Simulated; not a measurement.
**NbH2: energies, forces and stress near the listed structure**

A set of self-consistent runs on NbH2 under moves of single atoms, random distortions, distortions that keep the symmetry, other functionals, to map its energy surface near the listed cell.

Program: an electronic-structure code. Level of theory: DFT PBE, scalar-relativistic, plane waves, PAW. These are calculated values, not measurements.

1 further run of the same task is left out (set aside as unsound or not needed).

## (1) The starting structure

It takes space group Fm-3m (No. 225, cubic). The conventional cell has a = 4.563 Å, b = 4.563 Å, c = 4.563 Å, α = 90.00°, β = 90.00°, γ = 90.00°. Around Nb (site symmetry m-3m) lie 8 H at 1.98 Å. H (site symmetry -43m) has 4 Nb at 1.98 Å as nearest neighbours.

Coordinates:

```cif
data_structure
_symmetry_space_group_name_H-M 'P 1'
_symmetry_Int_Tables_number 1
_cell_length_a 3.2265
_cell_length_b 3.2265
_cell_length_c 3.2265
_cell_angle_alpha 60.000
_cell_angle_beta 60.000
_cell_angle_gamma 60.000
_cell_volume 23.75
loop_
_atom_site_label
_atom_site_type_symbol
_atom_site_fract_x
_atom_site_fract_y
_atom_site_fract_z
_atom_site_occupancy
Nb1 Nb 0.00000 0.00000 0.00000 1
H1 H 0.25000 0.25000 0.25000 1
H2 H 0.75000 0.75000 0.75000 1
```

The structure comes from the Crystallography Open Database.

## (2) A distortion that keeps the symmetry

What differs from the listed cell: strain xx, yy, zz, yz, xz, xy = -3.3, -3.3, -3.3, +0.0, +0.0, +0.0 %.

Contents of input.yaml:

```yaml
crystal:
  lattice:
    - [0.0, 2.20520664, 2.20520664]
    - [2.20520664, 0.0, 2.20520664]
    - [2.20520664, 2.20520664, 0.0]
  atoms:
    - { symbol: Nb, position: [0.0, 0.0, 0.0] }
    - { symbol: H, position: [0.25, 0.25, 0.25] }
    - { symbol: H, position: [0.75, 0.75, 0.75] }
basis:
  ecutwfc: 420
kpoints:
  mp_grid: { grid: [16, 16, 16] }
hamiltonian:
  xc: pbe
scf:
  occupations: { method: gaussian, width: 0.1 }
output:
  forces: true
  stress: true
  eigenvalues: true
```

Standard output (excerpt; [...] marks lines left out):

```text
Warning: RAYON_NUM_THREADS=1 ignored (pool sized by the plan → 1); use --threads N
[...]
Pseudopotentials: kind: paw
Pseudopotential: Nb, paw, valence charge 13, recommended cutoff 420 eV (normal), Nb.paw
Pseudopotential: H, paw, valence charge 1, recommended cutoff 420 eV (normal), H.paw
Functional definition: PBE
[...]
Crystal: 3 atoms, lattice volume = 21.448 Å³
Basis set: ecut = 420 eV, 411 PW (Γ), exchange–correlation on 48×48×48 points (8 copies of the dense FFT grid, shifted against one another)
Bands: 12, of which v1, the nominal top of the filled ones, is band 8 counted from 1 (7 counted from 0)
Symmetry: 48 space group operations
Space group: Fm-3m (ITA 225), of the structure as read, at distance tolerance 2.8e-5 Å
k-points: 145 of 4096
[...]
SCF iter   1: F=—  HF=-4584.622933 eV  |F-HF|=—  |Δ(HF+E_count)|=         —  Δρ=2.84e-3  dr2=1.36e-3  ethr=1.77e-3  ⟨swp⟩=5.0  Hψ=9574  notcnv=0
[...]
SCF iter   6: F=-4584.623438 eV  HF=-4584.623438 eV  |F-HF|=2.73e-12  |Δ(HF+E_count)|=   1.45e-9  Δρ=7.01e-7  dr2=3.32e-11  ethr=2.47e-11  ⟨swp⟩=2.8  Hψ=5394  notcnv=0
[...]
SCF converged after 6 iterations
Free energy (F): -4584.623438 eV
[...]
E sigma→0 (E₀):  -4584.621524 eV
Entropy (-TS):   -0.003829 eV (-1.276 meV/atom)
Fermi energy:    17.052417 eV
[...]
--- Forces (eV/Å), atoms counted from 1 ---
  atom   1  Nb    -0.00000000     0.00000000    -0.00000000
  atom   2  H     -0.00000000    -0.00000000    -0.00000000
  atom   3  H     -0.00000000    -0.00000000    -0.00000000
[...]
--- Stress (GPa, compression-positive) ---
       21.885912       0.000000      -0.000000
        0.000000      21.885912       0.000000
        0.000000       0.000000      21.885912
  P = ⅓ Tr σ = 21.8859 GPa (218.859 kbar)
--- Band table (eV; the first three rows and the last of 145) ---
  k-point 0: bands = ["-38.2643", "-13.9488", "-13.9488", "-13.9488", "5.7895", "15.5136", "15.5136", "15.5136", "15.6351", "18.4837", "18.4837", "29.8306"]
[...]
```

It took 2.2 s on 1 thread of an Arm CPU, shared host; peak memory 0.3 GiB.

## (3) One atom moved

The change: atom 1 (Nb) moved by 0.09 Å.

Contents of input.yaml:

```yaml
crystal:
  lattice:
    - [0.0, 2.2815, 2.2815]
    - [2.2815, 0.0, 2.2815]
    - [2.2815, 2.2815, 0.0]
  atoms:
    - { symbol: Nb, position: [-0.0197238659, 0.0197238659, 0.0197238659] }
    - { symbol: H, position: [0.25, 0.25, 0.25] }
    - { symbol: H, position: [0.75, 0.75, 0.75] }
basis:
  ecutwfc: 420
kpoints:
  mp_grid: { grid: [14, 14, 14] }
hamiltonian:
  xc: pbe
scf:
  occupations: { method: gaussian, width: 0.1 }
output:
  forces: true
  stress: true
  eigenvalues: true
```

Standard output (excerpt; [...] marks lines left out):

```text
Warning: RAYON_NUM_THREADS=1 ignored (pool sized by the plan → 1); use --threads N
[...]
Pseudopotentials: kind: paw
Pseudopotential: Nb, paw, valence charge 13, recommended cutoff 420 eV (normal), Nb.paw
Pseudopotential: H, paw, valence charge 1, recommended cutoff 420 eV (normal), H.paw
Functional definition: PBE
[...]
Crystal: 3 atoms, lattice volume = 23.752 Å³
Basis set: ecut = 420 eV, 459 PW (Γ), exchange–correlation on 48×48×48 points (8 copies of the dense FFT grid, shifted against one another)
Bands: 12, of which v1, the nominal top of the filled ones, is band 8 counted from 1 (7 counted from 0)
Symmetry: 8 space group operations
Space group: I4mm (ITA 107), of the structure as read, at distance tolerance 2.9e-5 Å
k-points: 244 of 2744 (time reversal used)
[...]
SCF iter   1: F=—  HF=-4584.731881 eV  |F-HF|=—  |Δ(HF+E_count)|=         —  Δρ=1.82e-3  dr2=4.25e-4  ethr=1.77e-3  ⟨swp⟩=5.0  Hψ=16008  notcnv=0
[...]
SCF iter   6: F=-4584.732790 eV  HF=-4584.732790 eV  |F-HF|=2.27e-10  |Δ(HF+E_count)|=   5.33e-9  Δρ=1.78e-6  dr2=5.18e-10  ethr=1.61e-10  ⟨swp⟩=2.7  Hψ=10947  notcnv=0
[...]
SCF converged after 6 iterations
Free energy (F): -4584.732790 eV
[...]
E sigma→0 (E₀):  -4584.730586 eV
Entropy (-TS):   -0.004408 eV (-1.469 meV/atom)
Fermi energy:    15.149282 eV
[...]
--- Forces (eV/Å), atoms counted from 1 ---
  atom   1  Nb    -0.73377229     0.00000000     0.00000000
  atom   2  H      0.36688322     0.00000000     0.00000000
  atom   3  H      0.36688322     0.00000000    -0.00000000
[...]
--- Stress (GPa, compression-positive) ---
       -0.336196       0.000000       0.000000
        0.000000       0.471286       0.000000
        0.000000       0.000000       0.471286
  P = ⅓ Tr σ = 0.2021 GPa (2.021 kbar)
--- Band table (eV; the first three rows and the last of 244) ---
  k-point 0: bands = ["-40.2640", "-16.0460", "-16.0460", "-16.0448", "4.4629", "13.0923", "13.8149", "13.8149", "14.6691", "16.3931", "16.4006", "27.1846"]
[...]
```

It took 6.1 s on 1 thread of an Arm CPU, shared host; peak memory 0.36 GiB.

## (4) A distortion that keeps the symmetry

Against the listed cell: strain xx, yy, zz, yz, xz, xy = +4.5, +4.5, +4.5, +0.0, +0.0, +0.0 %.

Contents of input.yaml:

```yaml
crystal:
  lattice:
    - [0.0, 2.383277715, 2.383277715]
    - [2.383277715, 0.0, 2.383277715]
    - [2.383277715, 2.383277715, 0.0]
  atoms:
    - { symbol: Nb, position: [0.0, 0.0, 0.0] }
    - { symbol: H, position: [0.25, 0.25, 0.25] }
    - { symbol: H, position: [0.75, 0.75, 0.75] }
basis:
  ecutwfc: 420
kpoints:
  mp_grid: { grid: [16, 16, 16] }
hamiltonian:
  xc: pbe
scf:
  occupations: { method: gaussian, width: 0.1 }
output:
  forces: true
  stress: true
  eigenvalues: true
```

Standard output (excerpt; [...] marks lines left out):

```text
Warning: RAYON_NUM_THREADS=1 ignored (pool sized by the plan → 1); use --threads N
[...]
Pseudopotentials: kind: paw
Pseudopotential: Nb, paw, valence charge 13, recommended cutoff 420 eV (normal), Nb.paw
Pseudopotential: H, paw, valence charge 1, recommended cutoff 420 eV (normal), H.paw
Functional definition: PBE
[...]
Crystal: 3 atoms, lattice volume = 27.074 Å³
Basis set: ecut = 420 eV, 531 PW (Γ), exchange–correlation on 48×48×48 points (8 copies of the dense FFT grid, shifted against one another)
Bands: 12, of which v1, the nominal top of the filled ones, is band 8 counted from 1 (7 counted from 0)
Symmetry: 48 space group operations
Space group: Fm-3m (ITA 225), of the structure as read, at distance tolerance 3.0e-5 Å
k-points: 145 of 4096
[...]
SCF iter   1: F=—  HF=-4584.550873 eV  |F-HF|=—  |Δ(HF+E_count)|=         —  Δρ=2.48e-3  dr2=9.86e-4  ethr=1.77e-3  ⟨swp⟩=5.0  Hψ=9499  notcnv=0
[...]
SCF iter   6: F=-4584.551806 eV  HF=-4584.551806 eV  |F-HF|=2.64e-9  |Δ(HF+E_count)|=   2.08e-8  Δρ=4.57e-6  dr2=4.50e-9  ethr=5.52e-10  ⟨swp⟩=2.9  Hψ=6140  notcnv=0
[...]
SCF converged after 6 iterations
Free energy (F): -4584.551806 eV
[...]
E sigma→0 (E₀):  -4584.548977 eV
Entropy (-TS):   -0.005657 eV (-1.886 meV/atom)
Fermi energy:    12.966146 eV
[...]
--- Forces (eV/Å), atoms counted from 1 ---
  atom   1  Nb    -0.00000000    -0.00000000    -0.00000000
  atom   2  H     -0.00000000     0.00000000     0.00000000
  atom   3  H     -0.00000000     0.00000000    -0.00000000
[...]
--- Stress (GPa, compression-positive) ---
      -18.083022       0.000000      -0.000000
       -0.000000     -18.083022      -0.000000
        0.000000       0.000000     -18.083022
  P = ⅓ Tr σ = -18.0830 GPa (-180.830 kbar)
--- Band table (eV; the first three rows and the last of 145) ---
  k-point 0: bands = ["-42.6345", "-18.4883", "-18.4883", "-18.4883", "2.9990", "11.8062", "11.8062", "11.8062", "11.8855", "13.9748", "13.9748", "24.3535"]
[...]
```

Run time: 2.5 s. Hardware: 1 thread of an Arm CPU, shared host; peak memory 0.31 GiB.

## (5) A change within the space group

Against the listed cell: strain xx, yy, zz, yz, xz, xy = -3.8, -3.8, -3.8, +0.0, +0.0, +0.0 %.

Changes to input.yaml since step 4:

```diff
@@ -2,5 +2,5 @@
   lattice:
-    - [0.0, 2.383277715, 2.383277715]
-    - [2.383277715, 0.0, 2.383277715]
-    - [2.383277715, 2.383277715, 0.0]
+    - [0.0, 2.193821955, 2.193821955]
+    - [2.193821955, 0.0, 2.193821955]
+    - [2.193821955, 2.193821955, 0.0]
   atoms:
```

Standard output (excerpt; [...] marks lines left out):

```text
Warning: RAYON_NUM_THREADS=1 ignored (pool sized by the plan → 1); use --threads N
[...]
Pseudopotentials: kind: paw
Pseudopotential: Nb, paw, valence charge 13, recommended cutoff 420 eV (normal), Nb.paw
Pseudopotential: H, paw, valence charge 1, recommended cutoff 420 eV (normal), H.paw
Functional definition: PBE
[...]
Crystal: 3 atoms, lattice volume = 21.117 Å³
Basis set: ecut = 420 eV, 411 PW (Γ), exchange–correlation on 48×48×48 points (8 copies of the dense FFT grid, shifted against one another)
Bands: 12, of which v1, the nominal top of the filled ones, is band 8 counted from 1 (7 counted from 0)
Symmetry: 48 space group operations
Space group: Fm-3m (ITA 225), of the structure as read, at distance tolerance 2.8e-5 Å
k-points: 145 of 4096
[...]
SCF iter   1: F=—  HF=-4584.573613 eV  |F-HF|=—  |Δ(HF+E_count)|=         —  Δρ=3.20e-3  dr2=1.63e-3  ethr=1.77e-3  ⟨swp⟩=5.0  Hψ=9557  notcnv=0
[...]
SCF iter   6: F=-4584.573988 eV  HF=-4584.573988 eV  |F-HF|=9.09e-13  |Δ(HF+E_count)|=  4.50e-10  Δρ=6.40e-7  dr2=2.75e-11  ethr=1.93e-11  ⟨swp⟩=2.2  Hψ=5306  notcnv=0
[...]
SCF converged after 6 iterations
Free energy (F): -4584.573988 eV
[...]
E sigma→0 (E₀):  -4584.572125 eV
Entropy (-TS):   -0.003726 eV (-1.242 meV/atom)
Fermi energy:    17.352408 eV
[...]
--- Forces (eV/Å), atoms counted from 1 ---
  atom   1  Nb    -0.00000000     0.00000000    -0.00000000
  atom   2  H     -0.00000000     0.00000000    -0.00000000
  atom   3  H     -0.00000000     0.00000000    -0.00000000
[...]
--- Stress (GPa, compression-positive) ---
       26.095152      -0.000000      -0.000000
       -0.000000      26.095152       0.000000
       -0.000000      -0.000000      26.095152
  P = ⅓ Tr σ = 26.0952 GPa (260.952 kbar)
--- Band table (eV; the first three rows and the last of 145) ---
  k-point 0: bands = ["-37.9480", "-13.6140", "-13.6140", "-13.6140", "6.0096", "15.7852", "15.7852", "15.7852", "15.9077", "18.8159", "18.8159", "30.2249"]
[...]
```

Run time: 2.1 s. Hardware: 1 thread of an Arm CPU, shared host; peak memory 0.3 GiB.

## (6) A change within the space group

What differs from the listed cell: strain xx, yy, zz, yz, xz, xy = +0.7, +0.7, +0.7, +0.0, +0.0, +0.0 %.

Changes to input.yaml since step 5:

```diff
@@ -2,5 +2,5 @@
   lattice:
-    - [0.0, 2.193821955, 2.193821955]
-    - [2.193821955, 0.0, 2.193821955]
-    - [2.193821955, 2.193821955, 0.0]
+    - [0.0, 2.29710546, 2.29710546]
+    - [2.29710546, 0.0, 2.29710546]
+    - [2.29710546, 2.29710546, 0.0]
   atoms:
```

Standard output (excerpt; [...] marks lines left out):

```text
Warning: RAYON_NUM_THREADS=1 ignored (pool sized by the plan → 1); use --threads N
[...]
Pseudopotentials: kind: paw
Pseudopotential: Nb, paw, valence charge 13, recommended cutoff 420 eV (normal), Nb.paw
Pseudopotential: H, paw, valence charge 1, recommended cutoff 420 eV (normal), H.paw
Functional definition: PBE
[...]
Crystal: 3 atoms, lattice volume = 24.242 Å³
Basis set: ecut = 420 eV, 459 PW (Γ), exchange–correlation on 48×48×48 points (8 copies of the dense FFT grid, shifted against one another)
Bands: 12, of which v1, the nominal top of the filled ones, is band 8 counted from 1 (7 counted from 0)
Symmetry: 48 space group operations
Space group: Fm-3m (ITA 225), of the structure as read, at distance tolerance 2.9e-5 Å
k-points: 145 of 4096
[...]
SCF iter   1: F=—  HF=-4584.757527 eV  |F-HF|=—  |Δ(HF+E_count)|=         —  Δρ=1.96e-3  dr2=6.20e-4  ethr=1.77e-3  ⟨swp⟩=5.0  Hψ=9482  notcnv=0
[...]
SCF iter   6: F=-4584.758352 eV  HF=-4584.758352 eV  |F-HF|=1.34e-9  |Δ(HF+E_count)|=   5.13e-8  Δρ=3.82e-6  dr2=2.61e-9  ethr=2.37e-10  ⟨swp⟩=2.8  Hψ=5871  notcnv=0
[...]
SCF converged after 6 iterations
Free energy (F): -4584.758352 eV
[...]
E sigma→0 (E₀):  -4584.755997 eV
Entropy (-TS):   -0.004709 eV (-1.570 meV/atom)
Fermi energy:    14.810065 eV
[...]
--- Forces (eV/Å), atoms counted from 1 ---
  atom   1  Nb    -0.00000000     0.00000000     0.00000000
  atom   2  H      0.00000000     0.00000000    -0.00000000
  atom   3  H      0.00000000     0.00000000    -0.00000000
[...]
--- Stress (GPa, compression-positive) ---
       -3.844934      -0.000000       0.000000
       -0.000000      -3.844934       0.000000
       -0.000000       0.000000      -3.844934
  P = ⅓ Tr σ = -3.8449 GPa (-38.449 kbar)
--- Band table (eV; the first three rows and the last of 145) ---
  k-point 0: bands = ["-40.6505", "-16.4451", "-16.4451", "-16.4451", "4.2107", "13.4812", "13.4812", "13.4812", "13.5882", "16.0056", "16.0056", "26.8489"]
[...]
```

It took 2.3 s on 1 thread of an Arm CPU, shared host; peak memory 0.31 GiB.

## (7) Random moves and strain, cell strained

What differs from the listed cell: strain xx, yy, zz, yz, xz, xy = -0.8, +5.0, +1.8, -2.6, +0.3, +2.7 %; atoms moved by 0.15 Å root mean square, at most 0.17 Å.

Contents of input.yaml:

```yaml
crystal:
  lattice:
    - [0.069015375, 2.335092435, 2.26137717]
    - [2.270891025, 0.001619865, 2.32877268]
    - [2.3257611, 2.45735802, -0.05325021]
  atoms:
    - { symbol: Nb, position: [0.0470216963, 0.0061669954, 0.0045627876] }
    - { symbol: H, position: [0.2149222003, 0.2346548323, 0.2888910804] }
    - { symbol: H, position: [0.7380561034, 0.7591781723, 0.7065461319] }
basis:
  ecutwfc: 420
kpoints:
  mp_grid: { grid: [14, 14, 14] }
hamiltonian:
  xc: pbe
scf:
  occupations: { method: gaussian, width: 0.1 }
output:
  forces: true
  stress: true
  eigenvalues: true
  populations: true
```

Standard output (excerpt; [...] marks lines left out):

```text
Warning: RAYON_NUM_THREADS=1 ignored (pool sized by the plan → 1); use --threads N
[...]
Pseudopotentials: kind: paw
Pseudopotential: Nb, paw, valence charge 13, recommended cutoff 420 eV (normal), Nb.paw
Pseudopotential: H, paw, valence charge 1, recommended cutoff 420 eV (normal), H.paw
Functional definition: PBE
[...]
Crystal: 3 atoms, lattice volume = 25.146 Å³
Basis set: ecut = 420 eV, 503 PW (Γ), exchange–correlation on 48×48×48 points (8 copies of the dense FFT grid, shifted against one another)
Bands: 12, of which v1, the nominal top of the filled ones, is band 8 counted from 1 (7 counted from 0)
Symmetry: 1 space group operations
Space group: P1 (ITA 1), of the structure as read, at distance tolerance 2.9e-5 Å
k-points: 1376 of 2744 (time reversal used)
[...]
SCF iter   1: F=—  HF=-4584.408176 eV  |F-HF|=—  |Δ(HF+E_count)|=         —  Δρ=2.99e-3  dr2=9.00e-4  ethr=1.77e-3  ⟨swp⟩=5.0  Hψ=90227  notcnv=0
[...]
SCF converged after 6 iterations
Free energy (F): -4584.409287 eV
[...]
E sigma→0 (E₀):  -4584.406487 eV
Entropy (-TS):   -0.005600 eV (-1.867 meV/atom)
Fermi energy:    14.104617 eV
[...]
--- Forces (eV/Å), atoms counted from 1 ---
  atom   1  Nb     0.03557461    -1.43481922    -1.32797395
  atom   2  H      0.27088636     0.44021202     0.78051032
  atom   3  H     -0.30646509     0.99458257     0.54744944
[...]
--- Stress (GPa, compression-positive) ---
        0.320293      -2.662282      -3.720780
       -2.662282     -10.246585       6.111834
       -3.720780       6.111835      -5.842633
  P = ⅓ Tr σ = -5.2563 GPa (-52.563 kbar)
--- Band table (eV; the first three rows and the last of 1376) ---
  k-point 0: bands = ["-41.3288", "-17.2177", "-17.1381", "-17.1020", "3.8119", "11.1698", "12.4902", "13.2728", "14.9217", "15.3378", "15.5761", "25.1239"]
[...]
--- Löwdin populations: 3 sites ---
  site symbol       q [e]
     0     Nb     12.7601
     1      H      1.0956
     2      H      1.0933
  spilling = 0.003394 (of n_electrons = 15.000000)
```

Run time: 46 s. Hardware: 1 thread of an Arm CPU, shared host; peak memory 0.74 GiB.

Per atom:

| atom | Löwdin electrons |
| --- | --- |
| Nb1 | 12.76 |
| H2 | 1.10 |
| H3 | 1.09 |

## (8) Functional and cell changed: r2SCAN

The change: strain xx, yy, zz, yz, xz, xy = +3.3, +3.3, +3.3, +0.0, +0.0, +0.0 %.

Contents of input.yaml:

```yaml
crystal:
  lattice:
    - [0.0, 2.35688076, 2.35688076]
    - [2.35688076, 0.0, 2.35688076]
    - [2.35688076, 2.35688076, 0.0]
  atoms:
    - { symbol: Nb, position: [0.0, 0.0, 0.0] }
    - { symbol: H, position: [0.25, 0.25, 0.25] }
    - { symbol: H, position: [0.75, 0.75, 0.75] }
basis:
  ecutwfc: 500
kpoints:
  mp_grid: { grid: [16, 16, 16] }
hamiltonian:
  xc: r2scan
scf:
  occupations: { method: gaussian, width: 0.1 }
output:
  forces: true
  stress: true
  eigenvalues: true
```

Standard output (excerpt; [...] marks lines left out):

```text
Warning: RAYON_NUM_THREADS=1 ignored (pool sized by the plan → 1); use --threads N
[...]
Pseudopotentials: kind: paw
Pseudopotential: Nb, paw, valence charge 13, recommended cutoff 500 eV (meta_gga), Nb.paw
Pseudopotential: H, paw, valence charge 1, recommended cutoff 500 eV (meta_gga), H.paw
Functional definition: r2SCAN
[...]
Crystal: 3 atoms, lattice volume = 26.184 Å³
Basis set: ecut = 500 eV, 645 PW (Γ), exchange–correlation on 100×100×100 points (64 copies of the dense FFT grid, shifted against one another)
Bands: 12, of which v1, the nominal top of the filled ones, is band 8 counted from 1 (7 counted from 0)
Symmetry: 48 space group operations
Space group: Fm-3m (ITA 225), of the structure as read, at distance tolerance 3.0e-5 Å
k-points: 145 of 4096
[...]
SCF iter   1: F=—  HF=-4596.194866 eV  |F-HF|=—  |Δ(HF+E_count)|=         —  Δρ=9.01e-3  dr2=1.55e-2  dr2_τ=1.55e-2  ethr=1.77e-3  ⟨swp⟩=5.0  Hψ=10317  notcnv=0
[...]
SCF iter   6: F=-4596.185766 eV  HF=-4596.185766 eV  |F-HF|=2.21e-8  |Δ(HF+E_count)|=   6.84e-7  Δρ=6.40e-6  dr2=9.47e-9  dr2_τ=7.52e-10  ethr=6.48e-10  ⟨swp⟩=4.1  Hψ=7581  notcnv=0
[...]
SCF converged after 6 iterations
Free energy (F): -4596.185766 eV
[...]
E sigma→0 (E₀):  -4596.183199 eV
Entropy (-TS):   -0.005132 eV (-1.711 meV/atom)
Fermi energy:    13.612190 eV
[...]
--- Forces (eV/Å), atoms counted from 1 ---
  atom   1  Nb    -0.00000000     0.00000000     0.00000000
  atom   2  H      0.00000000    -0.00000000     0.00000000
  atom   3  H      0.00000000    -0.00000000     0.00000000
[...]
--- Stress (GPa, compression-positive) ---
      -16.176403       0.000000       0.000000
        0.000000     -16.176403      -0.000000
        0.000000      -0.000000     -16.176403
  P = ⅓ Tr σ = -16.1764 GPa (-161.764 kbar)
--- Band table (eV; the first three rows and the last of 145) ---
  k-point 0: bands = ["-43.8799", "-18.9841", "-18.9841", "-18.9841", "2.8144", "12.1929", "12.3517", "12.3517", "12.3517", "14.7251", "14.7251", "25.8632"]
[...]
```

Run time: 5.1 s. Hardware: 1 thread of an Arm CPU, shared host; peak memory 0.39 GiB.

## (9) Results

```
step                                    case  energy (meV/atom)  pressure (GPa)  largest force (eV/Å)  gap on the mesh (eV)
   2    a distortion that keeps the symmetry               +0.0            21.9                  0.00                  0.00
   3                          one atom moved             -36.4*             0.2                  0.73                  0.00
   4    a distortion that keeps the symmetry              +24.2           -18.1                  0.00                  0.00
   5         a change within the space group              +16.5            26.1                  0.00                  0.00
   6         a change within the space group              -44.8            -3.8                  0.00                  0.00
   7  random moves and strain, cell strained             +71.7*            -5.3                  1.96                  0.00
   8     functional and cell changed: r2SCAN                n/a           -16.2                  0.00                  0.00
```

Energies are counted from step 2, with the smearing taken to zero; a star marks another k mesh, which can shift energies by itself, so starred rows don't rank against the others. Other atoms or functionals have another zero of energy (n/a). A gap of 0.00 means none on the mesh at this level.

What this shows: Among the distorted cells of the listed formula and level the largest force, 1.96 eV/Å, acts on Nb1 in step 7. The pressure is 26.1 GPa in the smallest cell and -18.1 GPa in the largest; between them shape and moved atoms count too. The distorted cells of the listed formula and level show no gap on the mesh.
